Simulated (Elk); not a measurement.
Runs of Elk 11.2.3 (patched build) on Ta3N. Symmetry: P-3m1, No. 164, trigonal system. The conventional cell has a = 3.032 Å, b = 3.032 Å, c = 7.524 Å, α = 90.00°, β = 90.00°, γ = 120.00°. Ta (site symmetry 3m) has 3 N at 2.19 Å as nearest neighbours. Ta (site symmetry -3m) has 12 Ta at 3.01 to 3.03 Å as nearest neighbours. N (site symmetry -3m) has 6 Ta at 2.19 Å as nearest neighbours. The cell comes from a database or a generator and needn't be the stable form of this composition.

```tsv
level	V0 of scaled cells (Å³/atom)	B0 (GPa)
revPBE+D4	14.77	250
revPBE+D3(BJ)	(b)	(a)
revPBE	(c)	239
revPBE+D3	14.41	264
```

Alike in all rows: task equation of state; potentials or basis APW+lo converged; no spin polarisation; cell as given; k mesh 8 × 8 × 3; smearing fermi-dirac 0.05 eV; rgkmax 10.

Q: Estimate the missing entries.

A: (a) 265; (b) 14.43; (c) 15.09.

Caveats: the cell was scaled at fixed shape and fractional positions, which overstates the stiffness of a crystal with free parameters, most of all of layers and chains.

Time and hardware: the revPBE+D4 equation of state behind this (4 atoms in its input) needed 26 min (wall time) on 4 threads of Arm Neoverse V1. The host was shared with other jobs.
